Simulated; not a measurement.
Geometry optimisation, DFT LDA, scalar-relativistic, plane waves, PAW.

Input file:

```yaml
accuracy: low
crystal:
  lattice:
    - [7.654698, 0.0, 0.0]
    - [1.861974, 5.145509, 0.0]
    - [0.0, 0.0, 18.502371]
  atoms:
    - { symbol: Ti, position: [0.0102505, 0.9831188, 0.2039037] }
    - { symbol: Ti, position: [0.424147, 0.2861057, 0.062793] }
    - { symbol: O, position: [0.159788, 0.356746, 0.0540471] }
    - { symbol: O, position: [0.2746096, 0.9124785, 0.2126495] }
    - { symbol: O, position: [0.4117489, 0.3472007, 0.1658943] }
    - { symbol: O, position: [0.0226486, 0.9220238, 0.1008023] }
    - { symbol: Ti, position: [0.5102505, 0.9831188, 0.2039037] }
    - { symbol: Ti, position: [0.924147, 0.2861057, 0.062793] }
    - { symbol: O, position: [0.659788, 0.356746, 0.0540471] }
    - { symbol: O, position: [0.7746096, 0.9124785, 0.2126495] }
    - { symbol: O, position: [0.9117489, 0.3472007, 0.1658943] }
    - { symbol: O, position: [0.5226486, 0.9220238, 0.1008023] }
    - { symbol: Ti, position: [0.444648, 0.2523433, 0.3967357] }
    - { symbol: Ti, position: [0.8585446, 0.5553302, 0.2556251] }
    - { symbol: O, position: [0.5941855, 0.6259705, 0.2468792] }
    - { symbol: O, position: [0.7090071, 0.181703, 0.4054816] }
    - { symbol: O, position: [0.8461464, 0.6164252, 0.3587264] }
    - { symbol: O, position: [0.4570461, 0.1912483, 0.2936344] }
    - { symbol: Ti, position: [0.944648, 0.2523433, 0.3967357] }
    - { symbol: Ti, position: [0.3585446, 0.5553302, 0.2556251] }
    - { symbol: O, position: [0.0941855, 0.6259705, 0.2468792] }
    - { symbol: O, position: [0.2090071, 0.181703, 0.4054816] }
    - { symbol: O, position: [0.3461464, 0.6164252, 0.3587264] }
    - { symbol: O, position: [0.9570461, 0.1912483, 0.2936344] }
    - { symbol: Si, position: [0.4193289, 0.4340705, 0.5378971] }
    - { symbol: H, position: [0.2671538, 0.5995957, 0.5868637] }
    - { symbol: H, position: [0.5715041, 0.2685452, 0.5868637] }
basis:
  ecutwfc: 420.0
kpoints:
  mp_grid: { grid: [1, 2, 1] }
hamiltonian:
  xc: lda
  pseudopotentials: { kind: paw, paw: { folder: soft_1 } }
scf:
  occupations: { method: fermi_dirac, width: 0.02 }
  lower_state_search: "off"
relax:
  f_tol: 0.08
  max_steps: 25
  adjacent_minimum: "off"
  constraints: [{ sites: [1, 2, 5, 7, 8, 11] }]
```

Command:

```bash
$ dft run input.yaml --threads 2 --pin off --max-ram 5120MiB --backend cpu --events-out ev --progress --plain --runs-dir out
```

Task: Where does it end, and by what steps?

Result: It did not converge within its limit. Limits of this set-up: coarse k mesh, thin slab, slab without dipole correction, PAW files made for another functional, low accuracy level. After 24 steps the energy has fallen by 6.525 eV; H26 moved furthest, 2.54 Å. Parted: Ti13–O16. Joined: O16–Si25.

```tsv
step	energy less start (eV)	largest force component (eV/Å)	accepted
0	0.0000	6.127	yes
1	-2.2311	2.194	yes
2	-3.1021	1.451	yes
3	-3.4419	0.461	yes
4	-3.6330	0.275	yes
5	-3.7900	0.314	yes
6	-3.9766	0.443	yes
7	-4.2202	0.675	yes
8	-4.5367	0.941	yes
9	-4.8827	1.166	yes
10	-5.2113	1.297	yes
11	-5.5903	1.002	yes
12	-5.8394	0.750	yes
13	-6.0239	0.446	yes
14	-6.1339	0.759	yes
15	-6.2364	0.547	yes
16	-6.3182	0.402	yes
17	-6.3749	0.377	yes
18	-6.4270	0.407	yes
19	-6.4739	0.348	yes
20	-6.4534	0.833	no
21	-6.5063	0.180	yes
22	-6.5115	0.155	yes
23	-6.5174	0.085	yes
24	-6.5253	0.208	yes
```

```xyz
27
Lattice="7.6547 0.0000 0.0000 1.8620 5.1455 0.0000 0.0000 0.0000 18.5024" Properties=species:S:1:pos:R:3
Ti 1.870 5.072 3.603
Ti 3.779 1.472 1.162
O 1.887 1.836 1.000
O 3.796 4.803 3.926
O 3.796 1.887 2.873
O 1.890 4.744 1.865
Ti 5.716 5.090 3.599
Ti 7.607 1.472 1.162
O 5.715 1.836 1.000
O 7.614 4.805 3.937
O 7.615 1.891 2.863
O 5.718 4.744 1.865
Ti 3.507 1.641 6.927
Ti 7.606 2.994 4.597
O 5.706 3.266 4.278
O 6.704 0.909 8.155
O 7.575 3.260 6.406
O 3.825 1.100 5.248
Ti 7.838 1.574 6.975
Ti 3.808 3.017 4.561
O 1.875 3.266 4.287
O 1.873 1.374 7.528
O 3.766 3.310 6.390
O 7.686 1.097 5.226
Si 5.156 0.869 8.758
H 5.140 1.748 9.999
H 4.907 -0.531 9.272
```

The run took 85 s on 2 threads of Intel(R) Xeon(R) Platinum 8488C (Sapphire Rapids), with other jobs on the host, peak memory 1.2 GiB.
